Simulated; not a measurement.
# W3O10: one candidate structure, part 4 of 4

Where does W3O10 go from the start given, structure listed in a database for this formula (Fmm2, No. 42)?

DFT PBE, scalar-relativistic, plane waves, PAW. The steps go on from the part before.

### 5 Changing settings: mp_grid.grid [5, 5, 5], occupations.method methfessel_paxton, occupations.width 0.1

input.yaml reads:

```yaml
crystal:
  lattice:
    - [0.0, 6.3464313662, 3.9930247357]
    - [3.6868794219, 0.0, 3.9930247357]
    - [3.6868794219, 6.3464313662, 0.0]
  atoms:
    - { symbol: W, position: [0.0327173579, 0.0327173579, 0.4672826421] }
    - { symbol: W, position: [0.5327173579, 0.5327173579, 0.9672826421] }
    - { symbol: W, position: [0.9470949547, 0.9470949547, 0.0529050453] }
    - { symbol: O, position: [0.717678767, 0.290538502, 0.709461498] }
    - { symbol: O, position: [0.290538502, 0.717678767, 0.282321233] }
    - { symbol: O, position: [0.06605409, 0.9247344393, 0.7195810971] }
    - { symbol: O, position: [0.9247344393, 0.06605409, 0.2896303736] }
    - { symbol: O, position: [0.7103696264, 0.2804189029, 0.0752655607] }
    - { symbol: O, position: [0.2804189029, 0.7103696264, 0.93394591] }
    - { symbol: O, position: [0.2529803, 0.2529803, 0.2470197] }
    - { symbol: O, position: [0.7529803, 0.7529803, 0.7470197] }
    - { symbol: O, position: [0.732441341, 0.732441341, 0.267558659] }
    - { symbol: O, position: [0.2292740609, 0.2292740609, 0.7707259391], spin: 1.65 }
basis:
  ecutwfc: 420
kpoints:
  mp_grid: { grid: [5, 5, 5] }
hamiltonian:
  xc: pbe
scf:
  occupations: { method: methfessel_paxton, width: 0.1 }
output:
  forces: true
  eigenvalues: true
  stress: true
magnetization:
  spin_polarized: true
```

The run is started by

```console
$ dft run input.yaml --threads 4 --pin off --max-ram 8192MiB --backend cpu --events-out ev --progress --plain --runs-dir out
```

The log of the run:

```text
Warning: RAYON_NUM_THREADS=4 ignored (pool sized by the plan → 4); use --threads N
Engine: dft, aarch64-unknown-linux-gnu
Pseudopotentials: kind: paw
Pseudopotential: W, paw, valence charge 14, recommended cutoff 420 eV (normal), W.paw
Pseudopotential: O, paw, valence charge 6, recommended cutoff 420 eV (normal), O.paw
Functional definition: PBE
  parameter kappa = 0.804
  parameter beta = 0.06672455060314922
  exchange = pbe_x(kappa = kappa, mu = beta*pi^2/3)
  correlation = pbe_c(beta = beta)
Crystal: 13 atoms, lattice volume = 186.862 Å³
Basis set: ecut = 420 eV, 3633 PW (Γ), exchange–correlation on 108×80×100 points (8 copies of the dense FFT grid, shifted against one another)
Bands: 65, of which v1, the nominal top of the filled ones, is band 51 counted from 1 (50 counted from 0)
Symmetry: 4 space group operations
Space group: Fmm2 (ITA 42), of the structure as read, at distance tolerance 5.7e-5 Å
Magnetic group: BNS 42.219 (UNI 317), of the structure as read, at distance tolerance 5.7e-5 Å
k-points: 27 of 125 (time reversal used)
Non-local potential: W, projectors of the file, l = 0: 3, l = 1: 2, l = 2: 2, l = 3: 1
Non-local potential: O, projectors of the file, l = 0: 2, l = 1: 2, l = 2: 1
PAW form: soft (Blöchl's): semilocal exchange-correlation on the pseudo side does not see the compensation charge
PAW one-centre angular grid: W, 590 points (default); XC on 64 Gauss nodes
PAW one-centre angular grid: O, 110 points (default); XC on 64 Gauss nodes
Initial density: superposition of atomic densities (chi_scale 0.1, normalization cell, long waves kept (reshape's long-wave potential 0.06 eV rms))
Starting moments: Σ|m| = 1.65 μB on 1 of 13 sites
Initial wavefunctions: pseudopotential atomic-orbital guess
Functional: x = pbe(κ = 0.804, μ = 0.2195149727645171), c = pbe(β = 0.06672455060314922)
SCF iter   1: F=—  HF=-36836.000015 eV  |F-HF|=—  |Δ(HF+E_count)|=         —  Δρ=7.76e-2 (↑7.01e-2 ↓7.76e-2)  dr2=4.04e1  dr2_m=5.83e-1  M=2.000 μB ∫|m|=2.058 μB  β_m=0.30  ethr=3.10e-3  ⟨swp⟩=6.1  Hψ=13299  notcnv=0
Mixer restart at iter 1: flushing history
preconditioner: auto → Resta (q_TF=auto, 2.466 Å⁻¹)  ε∞=4.6  [insulator: Δε(μ)=0.543 eV  Ē_g=12.681 eV  σ=0.100 eV  W_gap=1.00  n_scr=36 (ndim 8)  ℏωp=24.0 eV  f_vac=0.111  D(μ)=0.00/eV (n_scr^D=0)  ε∞_Penn≈4.6]
spin=Collinear: Resta preconditioning applied to the charge; magnetization (m = ρ↑ − ρ↓) channel mixes plain (no charge-response kernel on spin).
SCF iter   2: F=—  HF=-36827.763177 eV  |F-HF|=—  |Δ(HF+E_count)|=    8.24e0  Δρ=3.37e-2 (↑2.53e-2 ↓3.37e-2)  dr2=4.34e0  dr2_m=3.09e-1  M=2.000 μB ∫|m|=2.065 μB  β_m=0.36  ethr=3.10e-3  ⟨swp⟩=3.0  Hψ=7030  notcnv=0  defer=292
SCF iter   3: F=—  HF=-36827.118537 eV  |F-HF|=—  |Δ(HF+E_count)|=   6.45e-1  Δρ=1.89e-2 (↑1.45e-2 ↓1.89e-2)  dr2=8.09e-1  dr2_m=9.37e-2  M=2.000 μB ∫|m|=2.067 μB  β_m=0.62  ethr=3.10e-3  ⟨swp⟩=2.9  Hψ=6377  notcnv=0  defer=329
SCF iter   4: F=—  HF=-36827.220786 eV  |F-HF|=—  |Δ(HF+E_count)|=   1.02e-1  Δρ=7.34e-3 (↑7.34e-3 ↓6.76e-3)  dr2=3.50e-1  dr2_m=4.73e-3  M=2.000 μB ∫|m|=2.084 μB  β_m=0.54  ethr=7.93e-4  ⟨swp⟩=2.0  Hψ=5995  notcnv=0  defer=356
SCF iter   5: F=—  HF=-36827.180234 eV  |F-HF|=—  |Δ(HF+E_count)|=   4.06e-2  Δρ=2.72e-3 (↑2.58e-3 ↓2.72e-3)  dr2=3.39e-2  dr2_m=4.53e-3  M=2.000 μB ∫|m|=2.098 μB  β_m=0.64  ethr=3.43e-4  ⟨swp⟩=2.0  Hψ=5795  notcnv=0  defer=354
SCF iter   6: F=—  HF=-36827.187584 eV  |F-HF|=—  |Δ(HF+E_count)|=   7.35e-3  Δρ=1.89e-3 (↑1.05e-3 ↓1.89e-3)  dr2=1.18e-2  dr2_m=1.64e-3  M=2.000 μB ∫|m|=2.111 μB  β_m=0.71  ethr=3.32e-5  ⟨swp⟩=2.1  Hψ=5289  notcnv=0  defer=328
SCF iter   7: F=—  HF=-36827.190015 eV  |F-HF|=—  |Δ(HF+E_count)|=   2.43e-3  Δρ=7.90e-4 (↑7.41e-4 ↓7.90e-4)  dr2=4.71e-3  dr2_m=1.48e-5  M=2.000 μB ∫|m|=2.125 μB  β_m=0.61  ethr=1.16e-5  ⟨swp⟩=2.0  Hψ=5497  notcnv=0  defer=320
SCF iter   8: F=—  HF=-36827.189387 eV  |F-HF|=—  |Δ(HF+E_count)|=   6.27e-4  Δρ=3.37e-4 (↑1.70e-4 ↓3.37e-4)  dr2=3.51e-4  dr2_m=3.92e-5  M=2.000 μB ∫|m|=2.128 μB  β_m=0.77  ethr=4.62e-6  ⟨swp⟩=2.0  Hψ=5192  notcnv=0  defer=320
SCF iter   9: F=—  HF=-36827.189658 eV  |F-HF|=—  |Δ(HF+E_count)|=   2.71e-4  Δρ=9.87e-5 (↑9.87e-5 ↓7.49e-5)  dr2=6.83e-5  dr2_m=8.57e-7  M=2.000 μB ∫|m|=2.128 μB  β_m=0.81  ethr=3.44e-7  ⟨swp⟩=2.0  Hψ=5541  notcnv=0  defer=309
SCF iter  10: F=—  HF=-36827.189680 eV  |F-HF|=—  |Δ(HF+E_count)|=         —  Δρ=6.75e-5 (↑3.71e-5 ↓6.75e-5)  dr2=2.53e-5  dr2_m=9.22e-7  M=2.000 μB ∫|m|=2.130 μB  β_m=0.81  ethr=6.69e-8  ⟨swp⟩=2.0  Hψ=5334  notcnv=0  defer=307
Mixer restart at iter 10: flushing history
iteration 10: the input's own smearing fills from here on; a Gaussian of 0.1 eV has filled iterations ahead of it
SCF iter  11: F=—  HF=-36827.189691 eV  |F-HF|=—  |Δ(HF+E_count)|=   1.12e-5  S|Δr|=    0.00e0  Δρ=1.05e-4 (↑4.64e-5 ↓1.05e-4)  dr2=3.97e-5  dr2_m=2.79e-6  M=2.000 μB ∫|m|=2.130 μB  β_m=0.62  ethr=2.48e-8  ⟨swp⟩=2.0  Hψ=5169  notcnv=0  defer=307
SCF iter  12: F=—  HF=-36827.189686 eV  |F-HF|=—  |Δ(HF+E_count)|=   4.40e-6  S|Δr|=    0.00e0  Δρ=1.66e-5 (↑1.66e-5 ↓1.52e-5)  dr2=2.73e-6  dr2_m=3.41e-8  M=2.000 μB ∫|m|=2.130 μB  β_m=0.75  ethr=2.48e-8  ⟨swp⟩=2.0  Hψ=4975  notcnv=0  defer=307
SCF iter  13: F=—  HF=-36827.189689 eV  |F-HF|=—  |Δ(HF+E_count)|=   2.14e-6  S|Δr|=    0.00e0  Δρ=2.15e-5 (↑1.41e-5 ↓2.15e-5)  dr2=2.51e-6  dr2_m=6.21e-8  M=2.000 μB ∫|m|=2.130 μB  β_m=0.68  ethr=2.67e-9  ⟨swp⟩=2.0  Hψ=5214  notcnv=0  defer=307
SCF iter  14: F=-36827.189689 eV  HF=-36827.189689 eV  |F-HF|=2.41e-8  |Δ(HF+E_count)|=   5.95e-7  S|Δr|=    0.00e0  Δρ=3.56e-6 (↑2.82e-6 ↓3.56e-6)  dr2=8.03e-8  dr2_m=3.54e-9  M=2.000 μB ∫|m|=2.130 μB  ethr=9.80e-11  ⟨swp⟩=11.5  Hψ=16927  notcnv=0
SCF 1 converged in 14 iterations: F = -36827.189689 eV  dr2 = 8.03e-8
this state was not tested for a lower state beside it, because cold or Methfessel-Paxton smearing, or corrected tetrahedra, fill the levels in a way that the test cannot read (fill_not_monotonic; see scf.lower_state_search)
SCF converged after 14 iterations
Magnetization: 2.0005 μB (52.0002 up, 49.9998 down)
Absolute magnetization: 2.1307 μB (∫|ρ↑−ρ↓|, with the PAW one-centre terms)
Spin contamination: 0.0076 ħ² per cell (⟨S²⟩ above its minimum at these occupations)
Per-site moments (μB) at R_I (Å): [(-0.003266836188358032, 0.7256001853347694), (-0.0032668361883580873, 0.7256001853347699), (-0.008399317522027579, 0.7071216810169813), (0.007135488644808235, 0.7896204618273438), (0.0071354886448083766, 0.7896204618273438), (0.07415879480889329, 0.788949642948875), (0.07415879480889316, 0.7889496429488754), (0.07415879480889315, 0.7889496429488753), (0.07415879480889317, 0.788949642948875), (0.018437603439965606, 0.7256001853347694), (0.01843760343996547, 0.7256001853347699), (0.00306235325957349, 0.7071216810169813), (1.5012938347328322, 0.9295672245373116)]
Free energy (F): -36827.189689 eV
Harris-Foulkes:  -36827.189689 eV  (|F-HF|=2.41e-8)
Internal energy: -36827.189948 eV  (E = F + TS)
E sigma→0 (E₀):  -36827.189754 eV
Entropy (-TS):   0.000259 eV (0.020 meV/atom)
Fermi energy:    4.862254 eV
Step filling:    the computed levels leave a gap of 0.3599 eV = 3.6 smearing widths at the electron count; against every level under it full and every level over it empty, smearing changes F+E_penalty+E_count by +0.030 meV and its σ→0 estimate by -0.035 meV
--- Per-component energies (eV) ---
  E_band       = -1158.080814
  E_kinetic    = 3070.018551
  E_local      = -9040.073040  (includes V_loc(G=0)·N_el)
  E_nonlocal   = 475.187886
  E_hartree    = 3349.933084
  E_xc         = -1524.468300
  E_vxc        = -1637.912666  (∫ρ·V_xc dr)
  E_paw        = -27262.959379  (= ΣΔE_a)
  E_vpaw       = -725.194357  (= ΣTr[D̂ρ^β])
  E_aug_tail   = 0.023902  (compensation charges beyond the density's cutoff)
  E_ewald      = -5894.852652
  E_smearing   = 0.000259  (= −TS)
  E_closure    = 0.000000  (closes the sum)
  Σ components = -36827.189689   (vs F -36827.189689, Δ=0.00e0)
--- Forces (eV/Å), atoms counted from 1 ---
  atom   1  W      0.00000000     0.00000000     0.00200809
  atom   2  W      0.00000000     0.00000000     0.00200809
  atom   3  W      0.00000000     0.00000000    -0.00376925
  atom   4  O     -0.00000000    -0.00018276     0.00093422
  atom   5  O     -0.00000000     0.00018276     0.00093422
  atom   6  O      0.00274112     0.00387704    -0.00055663
  atom   7  O     -0.00274112    -0.00387704    -0.00055663
  atom   8  O     -0.00274112     0.00387704    -0.00055663
  atom   9  O      0.00274112    -0.00387704    -0.00055663
  atom  10  O      0.00000000     0.00000000    -0.00313101
  atom  11  O      0.00000000     0.00000000    -0.00313101
  atom  12  O     -0.00000000     0.00000000     0.00797129
  atom  13  O     -0.00000000     0.00000000    -0.00162063
  max |Σ_I F_I| component: 2.25e-5 eV/Å
--- Stress (GPa, compression-positive) ---
       -0.023943       0.000000      -0.000000
        0.000000      -0.016170       0.000000
       -0.000000       0.000000       0.041284
  P = ⅓ Tr σ = 0.0004 GPa (0.004 kbar)
--- Band table (eV; the first three rows and the last of 54) ---
  k-point 0 ↑: bands = ["-69.6843", "-69.6833", "-69.2508", "-34.0550", "-34.0210", "-33.9645", "-33.9339", "-33.9316", "-33.8611", "-33.6129", "-33.5749", "-33.5390", "-13.5640", "-13.1289", "-12.7281", "-12.6880", "-12.4624", "-11.7061", "-11.6666", "-11.5759", "-11.4128", "-11.1748", "-1.6954", "-1.5627", "-1.5157", "-1.2255", "-0.3942", "-0.3062", "-0.2720", "0.5241", "1.0148", "1.4740", "1.7020", "1.9921", "1.9983", "2.1706", "2.2519", "2.6007", "2.6255", "2.6944", "2.7095", "2.7359", "2.7631", "3.0854", "3.3582", "3.4193", "3.6002", "3.7804", "3.8521", "3.8976", "4.4284", "4.6592", "7.4348", "7.5313", "7.5561", "7.8585", "8.7343", "9.5141", "10.0335", "10.3225", "10.5073", "10.8538", "11.4676", "11.5958", "11.9292"]
  k-point 1 ↑: bands = ["-69.6842", "-69.6834", "-69.2508", "-34.0519", "-34.0244", "-33.9570", "-33.9323", "-33.9304", "-33.8700", "-33.6129", "-33.5756", "-33.5401", "-13.5034", "-13.0740", "-12.7095", "-12.6084", "-12.3917", "-11.8152", "-11.7610", "-11.6235", "-11.5540", "-11.1763", "-1.6203", "-1.3573", "-1.2671", "-0.9160", "-0.2685", "-0.1788", "-0.0647", "0.5066", "0.9404", "1.3226", "1.5130", "1.5772", "1.6971", "1.9065", "1.9805", "2.1639", "2.4224", "2.5796", "2.6792", "2.7817", "3.0700", "3.2724", "3.4309", "3.5181", "3.6659", "3.7806", "3.9028", "4.0189", "4.3577", "4.5159", "7.3731", "7.6783", "7.8247", "8.0461", "8.7159", "9.5181", "9.7668", "10.1799", "10.4188", "11.2047", "11.6130", "11.9607", "12.3550"]
  k-point 2 ↑: bands = ["-69.6839", "-69.6836", "-69.2508", "-34.0435", "-34.0330", "-33.9426", "-33.9347", "-33.9177", "-33.8927", "-33.6127", "-33.5768", "-33.5418", "-13.4151", "-12.9414", "-12.6401", "-12.3652", "-12.1974", "-12.1271", "-12.0034", "-11.8944", "-11.6268", "-11.1784", "-1.6086", "-0.6896", "-0.5508", "-0.1899", "-0.0367", "0.0223", "0.2031", "0.4225", "0.6546", "0.8556", "0.9292", "1.0475", "1.3238", "1.4380", "1.7042", "1.9252", "2.1473", "2.2494", "2.5372", "2.6730", "3.0634", "3.3547", "3.5862", "3.7062", "3.8128", "3.9784", "4.0905", "4.1321", "4.2007", "4.2820", "7.6200", "8.0092", "8.1964", "8.3564", "8.7795", "9.0611", "9.2375", "9.7786", "10.3785", "11.5402", "12.5438", "12.9541", "13.3763"]
  k-point 26 ↓: bands = ["-69.6881", "-69.6875", "-69.2620", "-34.0637", "-34.0213", "-33.9629", "-33.9397", "-33.9355", "-33.8735", "-33.6310", "-33.5886", "-33.5533", "-13.0593", "-12.7971", "-12.5862", "-12.3676", "-11.7054", "-11.6694", "-11.5539", "-11.4824", "-11.3092", "-10.2660", "-1.5920", "-1.4045", "-1.2921", "-1.1840", "-0.2549", "-0.0493", "0.6651", "0.8873", "1.3133", "1.3698", "1.7342", "2.0088", "2.1801", "2.2764", "2.4483", "2.4818", "2.5723", "2.7994", "2.9966", "3.2498", "3.3601", "3.5362", "3.7147", "3.7492", "3.9029", "4.0685", "4.2225", "4.4432", "5.0777", "5.3629", "7.5992", "7.7345", "7.8198", "8.8157", "9.0488", "9.0835", "9.6109", "10.3385", "10.4395", "10.5336", "11.8429", "12.2780", "13.0613"]
```

Wall time 30 s (4 threads of Arm Neoverse V1, shared host); peak memory 0.86 GiB.

| run | ending | energy change | pressure (GPa) | gap (eV) | abs. moment (μB) | force (eV/Å) | cycles | time |
| --- | --- | --- | --- | --- | --- | --- | --- | --- |
| step 4 | converged | 0 | 0.0 | 0.32 | 2.13 | 0.01 | - | 11 min |
| variant | converged | 0.0 meV/atom (σ→0) | 0.0 | 0.36 | 2.13 | 0.01 | 14 | 30 s |

Changing the k-point mesh and smearing moves the energy by 0.0 meV/atom (σ→0 values), and the gap on the mesh goes from 0.32 to 0.36 eV. More than one kind of setting changed, and this run alone doesn't tell their shares apart. A gap read on a mesh depends on which points the mesh holds, and a coarse mesh shifts the density too.

### 6 Results

This closing draws on all 4 parts. Changes of volume or cell count from the first structure of part 1.

Formation energies count from the elements, computed with the same settings in runs not shown here.

```
                          quantity                                                                       value
               cell (conventional)  a = 7.374 Å, b = 12.693 Å, c = 7.986 Å, α = 90.00°, β = 90.00°, γ = 90.00°
                       space group                                                               Fmm2 (No. 42)
                            volume                                                               14.37 Å³/atom
                   gap on the mesh                                                                     0.32 eV
formation energy from the elements                                                              -1.772 eV/atom
                    largest moment                                                                     1.50 μB
```

What this shows: The space group stayed Fmm2, and from the first guess the volume went from 14.49 to 14.37 Å³/atom. With -1.77 eV/atom it lies under the elements, which doesn't yet make it stable against other compounds of them. These runs have no spin-orbit coupling; with W it would split and shift bands.

The gaps are Kohn-Sham values of a semilocal functional, not quasiparticle or optical gaps. Such gaps usually fall short of the measured ones.
